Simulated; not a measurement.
# ZrIn: the γ surface of a lattice plane

Aim: map the energy of ZrIn (P4/mmm, No. 123; 6 atoms in the cell) over two coordinates, and find its wells, ridges and stiffness.

Method: DFT PBEsol, scalar-relativistic, plane waves, PAW.

5 further runs of the same task are left out: 5 set aside as unsound or not needed.

## (1) The starting structure

The structure is tetragonal, space group P4/mmm (No. 123). Conventional cell: a = 3.141 Å, b = 3.141 Å, c = 4.454 Å, α = 90.00°, β = 90.00°, γ = 90.00°. Around Zr (site symmetry 4/mmm) lie 4 Zr at 3.14 Å and 8 In at 3.15 Å. In (site symmetry 4/mmm) is surrounded by 4 In at 3.14 Å and 8 Zr at 3.15 Å.

Structure file:

```
CELL_PARAMETERS angstrom
3.14065 0.00000 0.00000
0.00000 3.14065 0.00000
0.00000 0.00000 4.45410
ATOMIC_POSITIONS crystal
Zr 0.00000 0.00000 0.00000
In 0.50000 0.50000 0.50000
```

The structure comes from the Materials Project (structure only).

## (2) Probe: one point at the start

input.yaml reads:

```yaml
crystal:
  lattice:
    - [3.14064916, 0.0, 0.0]
    - [0.0, 3.14064916, 0.0]
    - [0.0, 0.0, 4.45410072]
  atoms:
    - { symbol: Zr, position: [0.0, 0.0, 0.0] }
    - { symbol: In, position: [0.5, 0.5, 0.5] }
basis:
  ecutwfc: 420
kpoints:
  mp_grid: { grid: [6, 6, 4] }
hamiltonian:
  xc: pbesol
scf:
  occupations: { method: gaussian, width: 0.1 }
output:
  forces: true
  stress: true
  eigenvalues: true
```

Run with:

```console
> dft run input.yaml --threads 4 --pin off --max-ram 8192MiB --backend cpu --events-out ev --progress --plain --runs-dir out
```

The log of the run, shortened:

```text
[...]
SCF converged after 6 iterations
Free energy (F): -9654.794159 eV
[...]
E sigma→0 (E₀):  -9654.788471 eV
Entropy (-TS):   -0.011375 eV (-5.688 meV/atom)
Fermi energy:    13.657062 eV
[...]
--- Forces (eV/Å), atoms counted from 1 ---
  atom   1  Zr    -0.00000000    -0.00000000     0.00000000
  atom   2  In     0.00000000     0.00000000     0.00000000
[...]
--- Stress (GPa, compression-positive) ---
       -2.742499       0.000000       0.000000
        0.000000      -2.742499       0.000000
        0.000000       0.000000      -2.902225
  P = ⅓ Tr σ = -2.7957 GPa (-27.957 kbar)
--- Band table (eV; the first three rows and the last of 30) ---
  k-point 0: bands = ["-35.2248", "-13.4328", "-12.9135", "-12.9135", "-0.9183", "-0.6604", "-0.4286", "-0.4286", "-0.3535", "4.7317", "11.8686", "12.4986", "13.3548", "16.4346", "16.4346", "17.9066", "20.1022"]
[...]
```

Run time: 1 s. Hardware: 4 threads of AMD EPYC 9B45 (Zen 5), shared host; peak memory 0.4 GiB.

The probe gives pressure -2.8 GPa, largest force 0.00 eV/Å, gap on this mesh none (metal). The gap decides the next run's mesh: 14×14×10 points.

## (3) Relaxing cell and atoms

Edit input.yaml of step 2 so:

```diff
@@ -11,3 +11,3 @@
 kpoints:
-  mp_grid: { grid: [6, 6, 4] }
+  mp_grid: { grid: [14, 14, 10] }
 hamiltonian:
@@ -20 +20,10 @@
   eigenvalues: true
+  write_density: true
+  write_potential: true
+  elf: true
+  volumetric_format: npy
+relax:
+  adjacent_minimum: "off"
+  f_tol: 0.005
+  max_steps: 80
+  cell: { stress_tol: 0.05 }
```

Run with:

```console
> dft run input.yaml --threads 4 --pin off --max-ram 8192MiB --backend cpu --events-out ev --progress --plain --runs-dir out
```

The log of the run:

```text
Warning: RAYON_NUM_THREADS=4 ignored (pool sized by the plan → 4); use --threads N
Engine: dft, x86_64-unknown-linux-gnu
Pseudopotentials: kind: paw
Pseudopotential: Zr, paw, valence charge 12, recommended cutoff 420 eV (normal), Zr.paw
Pseudopotential: In, paw, valence charge 13, recommended cutoff 420 eV (normal), In.paw
Functional definition: PBEsol
  exchange = pbesol_x
  correlation = pbesol_c
Crystal: 2 atoms, lattice volume = 43.934 Å³
Basis set: ecut = 420 eV, 855 PW (Γ), exchange–correlation on 48×48×60 points (8 copies of the dense FFT grid, shifted against one another)
Bands: 17, of which v1, the nominal top of the filled ones, is band 13 counted from 1 (12 counted from 0)
Symmetry: 16 space group operations
Space group: P4/mmm (ITA 123), of the structure as read, at distance tolerance 3.5e-5 Å
k-points: 216 of 1960
Non-local potential: Zr, projectors of the file, l = 0: 3, l = 1: 2, l = 2: 2, l = 3: 2
Non-local potential: In, projectors of the file, l = 0: 2, l = 1: 2, l = 2: 2, l = 3: 2
PAW form: soft (Blöchl's): semilocal exchange-correlation on the pseudo side does not see the compensation charge
PAW frozen core: Zr, regenerated for the run's functional, and the local potential with it (the file was generated under x = pbe(κ = 0.804, μ = 0.2195149727645171), c = pbe(β = 0.06672455060314922))
PAW frozen core: In, regenerated for the run's functional, and the local potential with it (the file was generated under x = pbe(κ = 0.804, μ = 0.2195149727645171), c = pbe(β = 0.06672455060314922))
PAW one-centre angular grid: Zr, 590 points (default); XC on 64 Gauss nodes
PAW one-centre angular grid: In, 590 points (default); XC on 64 Gauss nodes
Initial density: superposition of atomic densities (neutral atoms: chi_scale 0, normalization atom), corrected by the library's trained network
Initial wavefunctions: pseudopotential atomic-orbital guess
Functional: x = pbesol(κ = 0.804, μ = 0.12345679012345678), c = pbesol(β = 0.046)
SCF iter   1: F=—  HF=-9654.817754 eV  |F-HF|=—  |Δ(HF+E_count)|=         —  Δρ=4.82e-3  dr2=8.51e-3  ethr=1.77e-3  ⟨swp⟩=5.2  Hψ=16668  notcnv=0
preconditioner: auto → Kerker (q_TF=auto, 2.484 Å⁻¹)  [metal: Δε(μ)=0.039 eV  Ē_g=12.223 eV  σ=0.100 eV  W_gap=0.22  n_scr=14 (ndim 8)  ℏωp=23.1 eV  f_vac=0.000  D(μ)=1.43/eV (n_scr^D=6)]
SCF iter   2: F=—  HF=-9654.814924 eV  |F-HF|=—  |Δ(HF+E_count)|=   2.83e-3  Δρ=2.37e-3  dr2=2.35e-3  ethr=3.40e-5  ⟨swp⟩=2.2  Hψ=6607  notcnv=0
SCF iter   3: F=—  HF=-9654.814316 eV  |F-HF|=—  |Δ(HF+E_count)|=   6.09e-4  Δρ=5.08e-4  dr2=1.95e-4  ethr=9.39e-6  ⟨swp⟩=2.0  Hψ=4962  notcnv=0
SCF iter   4: F=—  HF=-9654.814257 eV  |F-HF|=—  |Δ(HF+E_count)|=   5.86e-5  Δρ=1.19e-4  dr2=9.14e-6  ethr=7.80e-7  ⟨swp⟩=2.0  Hψ=4382  notcnv=0
SCF iter   5: F=—  HF=-9654.814262 eV  |F-HF|=—  |Δ(HF+E_count)|=   4.77e-6  Δρ=4.18e-5  dr2=8.12e-7  ethr=3.66e-8  ⟨swp⟩=2.0  Hψ=5339  notcnv=0
SCF iter   6: F=-9654.814262 eV  HF=-9654.814262 eV  |F-HF|=1.61e-8  |Δ(HF+E_count)|=   2.31e-7  Δρ=9.09e-6  dr2=4.47e-8  ethr=4.00e-10  ⟨swp⟩=9.6  Hψ=24776  notcnv=0
SCF 1 converged in 6 iterations: F = -9654.814262 eV  dr2 = 4.47e-8
relax step   1: F+E_penalty+E_count = -9654.81426154 eV  Δ(F+E_penalty+E_count) = +0.000e0 eV  max|allowed force component| = 3.205e-30 eV/Å  Δτ_max = 0.0000 Å  P = -3.167 GPa  Ω = 43.934 Å³  (6 SCF iters, dr2 threshold 1.00e-7 eV, accepted)
Crystal: 2 atoms, lattice volume = 40.909 Å³
Basis set: ecut = 420 eV, 799 PW (Γ), exchange–correlation on 48×48×60 points (8 copies of the dense FFT grid, shifted against one another)
Initial density: handed on by an earlier stage of this run
Initial wavefunctions: those handed on with the density
iter 1 solved again at ethr=1.60e-4 eV; its pass at ethr=3.10e-3 eV (dr2=3.99e-2 eV) is discarded
SCF iter   1: F=—  HF=-9654.820063 eV  |F-HF|=—  |Δ(HF+E_count)|=         —  Δρ=5.51e-3  dr2=4.03e-2  ethr=1.60e-4  ⟨swp⟩=1.0  Hψ=23103  notcnv=0
preconditioner: auto → Kerker (q_TF=auto, 2.513 Å⁻¹)  [metal: Δε(μ)=0.004 eV  Ē_g=16.979 eV  σ=0.100 eV  W_gap=0.02  n_scr=14 (ndim 8)  ℏωp=27.8 eV  f_vac=0.000  D(μ)=1.35/eV (n_scr^D=6)]
SCF iter   2: F=—  HF=-9654.812033 eV  |F-HF|=—  |Δ(HF+E_count)|=   8.03e-3  Δρ=2.96e-3  dr2=1.21e-2  ethr=1.60e-4  ⟨swp⟩=1.1  Hψ=3701  notcnv=0
SCF iter   3: F=—  HF=-9654.808656 eV  |F-HF|=—  |Δ(HF+E_count)|=   3.38e-3  Δρ=6.34e-4  dr2=3.46e-4  ethr=4.84e-5  ⟨swp⟩=2.0  Hψ=4232  notcnv=0
SCF iter   4: F=—  HF=-9654.808546 eV  |F-HF|=—  |Δ(HF+E_count)|=   1.10e-4  Δρ=1.89e-4  dr2=1.90e-5  ethr=1.38e-6  ⟨swp⟩=2.7  Hψ=5693  notcnv=0
SCF iter   5: F=—  HF=-9654.808536 eV  |F-HF|=—  |Δ(HF+E_count)|=   9.81e-6  Δρ=4.08e-5  dr2=1.04e-6  ethr=7.59e-8  ⟨swp⟩=2.0  Hψ=4427  notcnv=0
SCF iter   6: F=-9654.808536 eV  HF=-9654.808536 eV  |F-HF|=2.40e-8  |Δ(HF+E_count)|=   3.06e-7  Δρ=9.95e-6  dr2=5.09e-8  ethr=8.00e-10  ⟨swp⟩=9.3  Hψ=24762  notcnv=0
SCF 2 converged in 6 iterations: F = -9654.808536 eV  dr2 = 5.09e-8
  Residual-converged pass: ⟨swp⟩=1.0  Hψ=4540  notcnv=0  max |occ|·‖R‖ = 7.1e-9 eV (tolerance 1.0e-8 eV)  dr2=5.09e-8  dr2_onsite=2.37e-9  max |Δocc| = 2.3e-10
relax step   2: F+E_penalty+E_count = -9654.80853591 eV  Δ(F+E_penalty+E_count) = +5.726e-3 eV  max|allowed force component| = 2.430e-28 eV/Å  Δτ_max = 0.0000 Å  P = +4.378 GPa  Ω = 40.909 Å³  energy of the carried Pulay correction = +5.840e-4 eV  (6 SCF iters, dr2 threshold 2.00e-7 eV, rejected (line search))
Crystal: 2 atoms, lattice volume = 42.647 Å³
Basis set: ecut = 420 eV, 847 PW (Γ), exchange–correlation on 48×48×60 points (8 copies of the dense FFT grid, shifted against one another)
iter 1 solved again at ethr=6.69e-5 eV; its pass at ethr=3.10e-3 eV (dr2=1.67e-2 eV) is discarded
SCF iter   1: F=—  HF=-9654.833870 eV  |F-HF|=—  |Δ(HF+E_count)|=         —  Δρ=3.39e-3  dr2=1.67e-2  ethr=6.69e-5  ⟨swp⟩=1.0  Hψ=23949  notcnv=0
preconditioner: auto → Kerker (q_TF=auto, 2.496 Å⁻¹)  [metal: Δε(μ)=0.004 eV  Ē_g=16.991 eV  σ=0.100 eV  W_gap=0.02  n_scr=14 (ndim 8)  ℏωp=27.3 eV  f_vac=0.000  D(μ)=1.55/eV (n_scr^D=14)]
SCF iter   2: F=—  HF=-9654.830638 eV  |F-HF|=—  |Δ(HF+E_count)|=   3.23e-3  Δρ=1.79e-3  dr2=4.86e-3  ethr=6.69e-5  ⟨swp⟩=1.1  Hψ=3692  notcnv=0
SCF iter   3: F=—  HF=-9654.829317 eV  |F-HF|=—  |Δ(HF+E_count)|=   1.32e-3  Δρ=4.01e-4  dr2=1.58e-4  ethr=1.94e-5  ⟨swp⟩=2.0  Hψ=4221  notcnv=0
SCF iter   4: F=—  HF=-9654.829268 eV  |F-HF|=—  |Δ(HF+E_count)|=   4.95e-5  Δρ=1.16e-4  dr2=7.42e-6  ethr=6.32e-7  ⟨swp⟩=2.7  Hψ=5706  notcnv=0
SCF iter   5: F=—  HF=-9654.829263 eV  |F-HF|=—  |Δ(HF+E_count)|=   4.71e-6  Δρ=2.65e-5  dr2=4.35e-7  ethr=2.97e-8  ⟨swp⟩=2.0  Hψ=4473  notcnv=0
SCF iter   6: F=—  HF=-9654.829265 eV  |F-HF|=—  |Δ(HF+E_count)|=   1.42e-6  Δρ=6.43e-6  dr2=2.27e-8  ethr=1.74e-9  ⟨swp⟩=2.1  Hψ=4661  notcnv=0
SCF iter   7: F=—  HF=-9654.829265 eV  |F-HF|=—  |Δ(HF+E_count)|=   6.80e-9  Δρ=1.08e-6  dr2=5.54e-10  ethr=9.08e-11  ⟨swp⟩=2.0  Hψ=5833  notcnv=0
SCF iter   8: F=-9654.829265 eV  HF=-9654.829265 eV  |F-HF|=3.64e-12  |Δ(HF+E_count)|=  3.27e-11  Δρ=2.03e-7  dr2=1.55e-11  ethr=1.00e-12  ⟨swp⟩=4.1  Hψ=18379  notcnv=0
the search or the solves at the SCF's close seem to have found levels that the self-consistency loop had missed (the run counts 1). By its estimate they hold under 1e-12 electrons; where the run keeps them, the occupations were computed again with them
SCF 3 converged in 8 iterations: F = -9654.829265 eV  dr2 = 1.55e-11
relax step   3: F+E_penalty+E_count = -9654.82926453 eV  Δ(F+E_penalty+E_count) = -1.500e-2 eV  max|allowed force component| = 2.564e-29 eV/Å  Δτ_max = 0.0000 Å  P = -0.314 GPa  Ω = 42.647 Å³  energy of the carried Pulay correction = +2.427e-4 eV  (8 SCF iters, accepted)
Crystal: 2 atoms, lattice volume = 42.504 Å³
iter 1 solved again at ethr=2.44e-7 eV; its pass at ethr=3.10e-3 eV (dr2=6.11e-5 eV) is discarded
SCF iter   1: F=—  HF=-9654.829505 eV  |F-HF|=—  |Δ(HF+E_count)|=         —  Δρ=2.62e-4  dr2=7.41e-5  ethr=2.44e-7  ⟨swp⟩=2.2  Hψ=20771  notcnv=0
preconditioner: auto → Kerker (q_TF=auto, 2.497 Å⁻¹)  [metal: Δε(μ)=0.010 eV  Ē_g=16.924 eV  σ=0.100 eV  W_gap=0.06  n_scr=14 (ndim 8)  ℏωp=27.3 eV  f_vac=0.000  D(μ)=1.45/eV (n_scr^D=14)]
SCF iter   2: F=—  HF=-9654.829489 eV  |F-HF|=—  |Δ(HF+E_count)|=   1.53e-5  Δρ=1.36e-4  dr2=1.96e-5  ethr=2.44e-7  ⟨swp⟩=2.2  Hψ=5171  notcnv=0
SCF iter   3: F=—  HF=-9654.829483 eV  |F-HF|=—  |Δ(HF+E_count)|=   5.93e-6  Δρ=3.31e-5  dr2=7.92e-7  ethr=7.85e-8  ⟨swp⟩=2.0  Hψ=4282  notcnv=0
SCF iter   4: F=-9654.829483 eV  HF=-9654.829483 eV  |F-HF|=7.43e-9  |Δ(HF+E_count)|=   2.75e-7  Δρ=8.01e-6  dr2=2.18e-8  ethr=8.00e-10  ⟨swp⟩=9.2  Hψ=24902  notcnv=0
SCF 4 converged in 4 iterations: F = -9654.829483 eV  dr2 = 2.18e-8
  Residual-converged pass: ⟨swp⟩=1.0  Hψ=4542  notcnv=0  max |occ|·‖R‖ = 7.0e-9 eV (tolerance 1.0e-8 eV)  dr2=2.18e-8  dr2_onsite=1.73e-9  max |Δocc| = 5.3e-10
relax step   4: F+E_penalty+E_count = -9654.82948307 eV  Δ(F+E_penalty+E_count) = -2.185e-4 eV  max|allowed force component| = 1.065e-29 eV/Å  Δτ_max = 0.0000 Å  P = +0.032 GPa  Ω = 42.504 Å³  energy of the carried Pulay correction = +2.698e-4 eV  (4 SCF iters, dr2 threshold 2.00e-7 eV, accepted)
Crystal: 2 atoms, lattice volume = 42.511 Å³
iter 1 solved again at ethr=8.52e-9 eV; its pass at ethr=3.10e-3 eV (dr2=2.13e-6 eV) is discarded
SCF iter   1: F=—  HF=-9654.829490 eV  |F-HF|=—  |Δ(HF+E_count)|=         —  Δρ=4.79e-5  dr2=1.83e-6  ethr=8.52e-9  ⟨swp⟩=2.2  Hψ=20778  notcnv=0
preconditioner: auto → Kerker (q_TF=auto, 2.497 Å⁻¹)  [metal: Δε(μ)=0.009 eV  Ē_g=16.929 eV  σ=0.100 eV  W_gap=0.05  n_scr=14 (ndim 8)  ℏωp=27.3 eV  f_vac=0.000  D(μ)=1.46/eV (n_scr^D=14)]
SCF iter   2: F=—  HF=-9654.829490 eV  |F-HF|=—  |Δ(HF+E_count)|=   1.69e-7  Δρ=2.79e-5  dr2=6.45e-7  ethr=7.34e-9  ⟨swp⟩=1.0  Hψ=3681  notcnv=0
SCF iter   3: F=—  HF=-9654.829490 eV  |F-HF|=—  |Δ(HF+E_count)|=   1.81e-7  Δρ=4.88e-6  dr2=2.11e-8  ethr=2.58e-9  ⟨swp⟩=2.0  Hψ=4160  notcnv=0
SCF iter   4: F=-9654.829490 eV  HF=-9654.829490 eV  |F-HF|=1.33e-9  |Δ(HF+E_count)|=   8.96e-9  Δρ=1.85e-6  dr2=2.28e-9  ethr=3.43e-11  ⟨swp⟩=7.1  Hψ=18070  notcnv=0
SCF 5 converged in 4 iterations: F = -9654.829490 eV  dr2 = 2.28e-9
relax step   5: F+E_penalty+E_count = -9654.82948999 eV  Δ(F+E_penalty+E_count) = -6.915e-6 eV  max|allowed force component| = 6.508e-30 eV/Å  Δτ_max = 0.0000 Å  P = +0.013 GPa  Ω = 42.511 Å³  energy of the carried Pulay correction = +2.682e-4 eV  (4 SCF iters, dr2 threshold 8.56e-9 eV, accepted)
Initial wavefunctions: pseudopotential atomic-orbital guess (no wavefunctions were taken with the density)
iter 1 solved again at ethr=4.60e-8 eV; its pass at ethr=3.10e-3 eV (dr2=1.15e-5 eV) is discarded
SCF iter   1: F=—  HF=-9654.829217 eV  |F-HF|=—  |Δ(HF+E_count)|=         —  Δρ=4.75e-5  dr2=1.66e-7  ethr=4.60e-8  ⟨swp⟩=3.2  Hψ=27562  notcnv=0
SCF iter   2: F=—  HF=-9654.829217 eV  |F-HF|=—  |Δ(HF+E_count)|=   4.19e-8  Δρ=2.36e-5  dr2=4.03e-8  ethr=6.64e-10  ⟨swp⟩=2.0  Hψ=5387  notcnv=0
SCF iter   3: F=—  HF=-9654.829217 eV  |F-HF|=—  |Δ(HF+E_count)|=   2.03e-8  Δρ=5.22e-6  dr2=3.83e-9  ethr=1.61e-10  ⟨swp⟩=2.0  Hψ=4943  notcnv=0
SCF iter   4: F=—  HF=-9654.829217 eV  |F-HF|=—  |Δ(HF+E_count)|=  6.91e-11  Δρ=3.53e-7  dr2=6.94e-11  ethr=1.53e-11  ⟨swp⟩=2.4  Hψ=5400  notcnv=0
SCF iter   5: F=-9654.829217 eV  HF=-9654.829217 eV  |F-HF|=7.28e-12  |Δ(HF+E_count)|=  3.64e-12  Δρ=1.23e-7  dr2=9.61e-12  ethr=1.00e-12  ⟨swp⟩=6.0  Hψ=16230  notcnv=0
SCF 6 converged in 5 iterations: F = -9654.829217 eV  dr2 = 9.61e-12
relax step   6: F+E_penalty+E_count = -9654.82921691 eV  Δ(F+E_penalty+E_count) = +2.731e-4 eV  max|allowed force component| = 6.508e-30 eV/Å  Δτ_max = 0.0000 Å  P = +0.014 GPa  Ω = 42.511 Å³  stress off target by 2.32e-2 GPa  SCF on the basis re-selected at this cell (its energy is not comparable with the rows above)  (5 SCF iters)
basis re-selected at this cell: Δ(F+E_penalty+E_count) = +2.731e-4 eV, ΔP = +0.000 GPa vs the last step (what re-selecting the basis moved, of the pressure what is left beyond the Pulay correction that the steps carried, after the strain that the cell walked since its last selection, with what the two solves' SCF thresholds leave and, on support functions, any second-order correction that the steps lacked; it is no measure of the basis error at this ecutwfc). This SCF's stress stands 2.32e-2 GPa from its target on what of the cell is left free (relax.cell.stress_tol is 5.00e-2 GPa) and its largest allowed force component is 6.51e-30 eV/Å (relax.f_tol is 5.00e-3 eV/Å): within both
SCF converged after 5 iterations
Free energy (F): -9654.829217 eV
Harris-Foulkes:  -9654.829217 eV  (|F-HF|=7.28e-12)
Internal energy: -9654.821928 eV  (E = F + TS)
E sigma→0 (E₀):  -9654.825572 eV
Entropy (-TS):   -0.007289 eV (-3.645 meV/atom)
Fermi energy:    14.164626 eV
--- Per-component energies (eV) ---
  E_band       = -66.358368
  E_kinetic    = 578.996714
  E_local      = -1534.547989  (includes V_loc(G=0)·N_el)
  E_nonlocal   = 449.420837
  E_hartree    = 558.170146
  E_xc         = -375.618308
  E_vxc        = -292.520656  (∫ρ·V_xc dr)
  E_paw        = -6983.832947  (= ΣΔE_a)
  E_vpaw       = -384.047598  (= ΣTr[D̂ρ^β])
  E_aug_tail   = 0.000048  (compensation charges beyond the density's cutoff)
  E_ewald      = -2347.812052
  E_core_change = 0.401623  (= ΣΔE_core)
  E_smearing   = -0.007289  (= −TS)
  E_closure    = 0.000000  (closes the sum)
  Σ components = -9654.829217   (vs F -9654.829217, Δ=0.00e0)
--- Forces (eV/Å), atoms counted from 1 ---
  atom   1  Zr    -0.00000000    -0.00000000     0.00000000
  atom   2  In     0.00000000     0.00000000     0.00000000
  max |Σ_I F_I| component: 1.22e-29 eV/Å
--- Stress (GPa, compression-positive) ---
        0.023177       0.000000       0.000000
        0.000000       0.023177       0.000000
        0.000000       0.000000      -0.005743
  P = ⅓ Tr σ = 0.0135 GPa (0.135 kbar)
--- Band table (eV; the first three rows and the last of 216) ---
  k-point 0: bands = ["-34.5268", "-12.7627", "-12.2032", "-12.2032", "-0.4854", "-0.2150", "0.0345", "0.0345", "0.1156", "5.0918", "12.4452", "13.0634", "14.0089", "17.1157", "17.1157", "18.6459", "20.7024"]
  k-point 1: bands = ["-34.5267", "-12.7666", "-12.2033", "-12.2033", "-0.4848", "-0.2107", "0.0363", "0.0363", "0.1157", "5.1871", "12.0621", "13.0606", "14.1647", "16.9587", "16.9587", "18.6429", "21.0076"]
  k-point 2: bands = ["-34.5264", "-12.7766", "-12.2036", "-12.2036", "-0.4832", "-0.1994", "0.0407", "0.0407", "0.1160", "5.4625", "11.2358", "13.0532", "14.4128", "16.6199", "16.6199", "18.6349", "21.7847"]
  k-point 215: bands = ["-34.3953", "-12.7868", "-12.7868", "-12.6281", "-0.3225", "-0.1440", "-0.1440", "0.1610", "0.3487", "11.1124", "11.3778", "11.3778", "13.4499", "16.6392", "18.3851", "19.4266", "19.4266"]
--- Relaxed structure (5 steps of the walk, 4 accepted, 1 SCFs on fresh bases) ---
  F+E_penalty+E_count = -9654.82921691 eV   max|allowed force component| = 6.508e-30 eV/Å   (the final SCF, on the basis selected at the relaxed cell)
  cell:  # Å, volume = 42.5112 Å³
    - [3.1161869067557597, -1.7141952312442295e-34, 0.0]
    - [-1.7141952312442295e-34, 3.1161869067557597, 0.0]
    - [0.0, 0.0, 4.377809609035003]
  atoms:
    - { symbol: Zr, position: [-5.749000384567099e-36, 1.1977084134514789e-37, 0.0] }
    - { symbol: In, position: [0.5, 0.5, 0.5] }
```

Run time: 5.1 s. Hardware: 4 threads of AMD EPYC 9B45 (Zen 5), shared host; peak memory 0.56 GiB.

Step by step:

```
step  energy from step 1 (eV/cell)  largest force component (eV/Å)  pressure (GPa)  volume (Å³)
   1                        0.0000                          0.0000           -3.17        43.93
   2                        0.0057                          0.0000            4.38        40.91
   3                       -0.0150                          0.0000           -0.31        42.65
   4                       -0.0152                          0.0000            0.03        42.50
   5                       -0.0152                          0.0000            0.01        42.51
   6                       -0.0150                          0.0000            0.01        42.51
```

Step 1 is the start. Step 6 repeats the geometry before it on a plane-wave basis chosen anew for that cell, so its energy need not be comparable with the rows above. Step 2 was tried and not accepted.

|  | before | after | change |
| --- | --- | --- | --- |
| a (Å) | 3.141 | 3.116 | -0.8 % |
| b (Å) | 3.141 | 3.116 | -0.8 % |
| c (Å) | 4.454 | 4.378 | -1.7 % |
| volume (Å³/atom) | 21.97 | 21.26 | -3.2 % |
| shortest distance (Å) | 3.141 | 3.106 | -1.1 % |
| space group (0.01 Å) | P4/mmm | P4/mmm | same |

Forces and stress were held to the start's 16 operations: a distortion of lower symmetry was not tested.

Density in a lattice plane of the grid's cell (edges 3.12 and 4.38 Å, at 0.000 of the third edge), which holds Zr.

Ten even steps from ' ' (0.10 e/Å³) to '@' (4.00 e/Å³):
```
%%@@@@%%++::..          ..::++%%@@@@
@@@@%%++--..              ..--++%%@@
****==--..                  ..--==**
::::....                      ....::
                                    
                                    
                                    
                                    
                                    
                                    
                                    
                                    
                                    
                                    
                                    
::::....                      ....::
****==--..                  ..--==**
@@@@%%++--..              ..--++%%@@
%%@@@@%%++::..          ..::++%%@@@@
**%%@@%%**--..          ..--**%%@@%%
```
Columns run along the first of these edges and rows up along the second, over one cell in 18 and 20 even steps from the bottom left corner. Atoms in the plane (fractional): Zr at (1.00, 0.00).

ELF in the same plane.

Ten even steps from '0' (0.00) to '9' (0.80):
```
248997534443579984
899985334443358999
999753234443235799
775422234543222457
322112345554321122
111122345554322111
111233445554433211
222334444444443322
333344444444444333
333344444444444333
333344444444444333
222334444444443322
111233445554433211
111122345554322111
322112345554321122
775422234543222457
999753234443235799
899985334443358999
248997534443579984
016998534443589961
```
Columns run along the first of these edges and rows up along the second, over one cell in 18 and 20 even steps from the bottom left corner. Atoms in the plane (fractional): Zr at (1.00, 0.00).

Both are smooth fields of the valence electrons: close to the nuclei they are not physical.

Outside the cores ELF peaks at 0.52 beside In, off the lines to its neighbours, 1.6 Å from In; 0.46 between the atoms, 1.8 Å from In.

(Continued in part 2 of 3.)
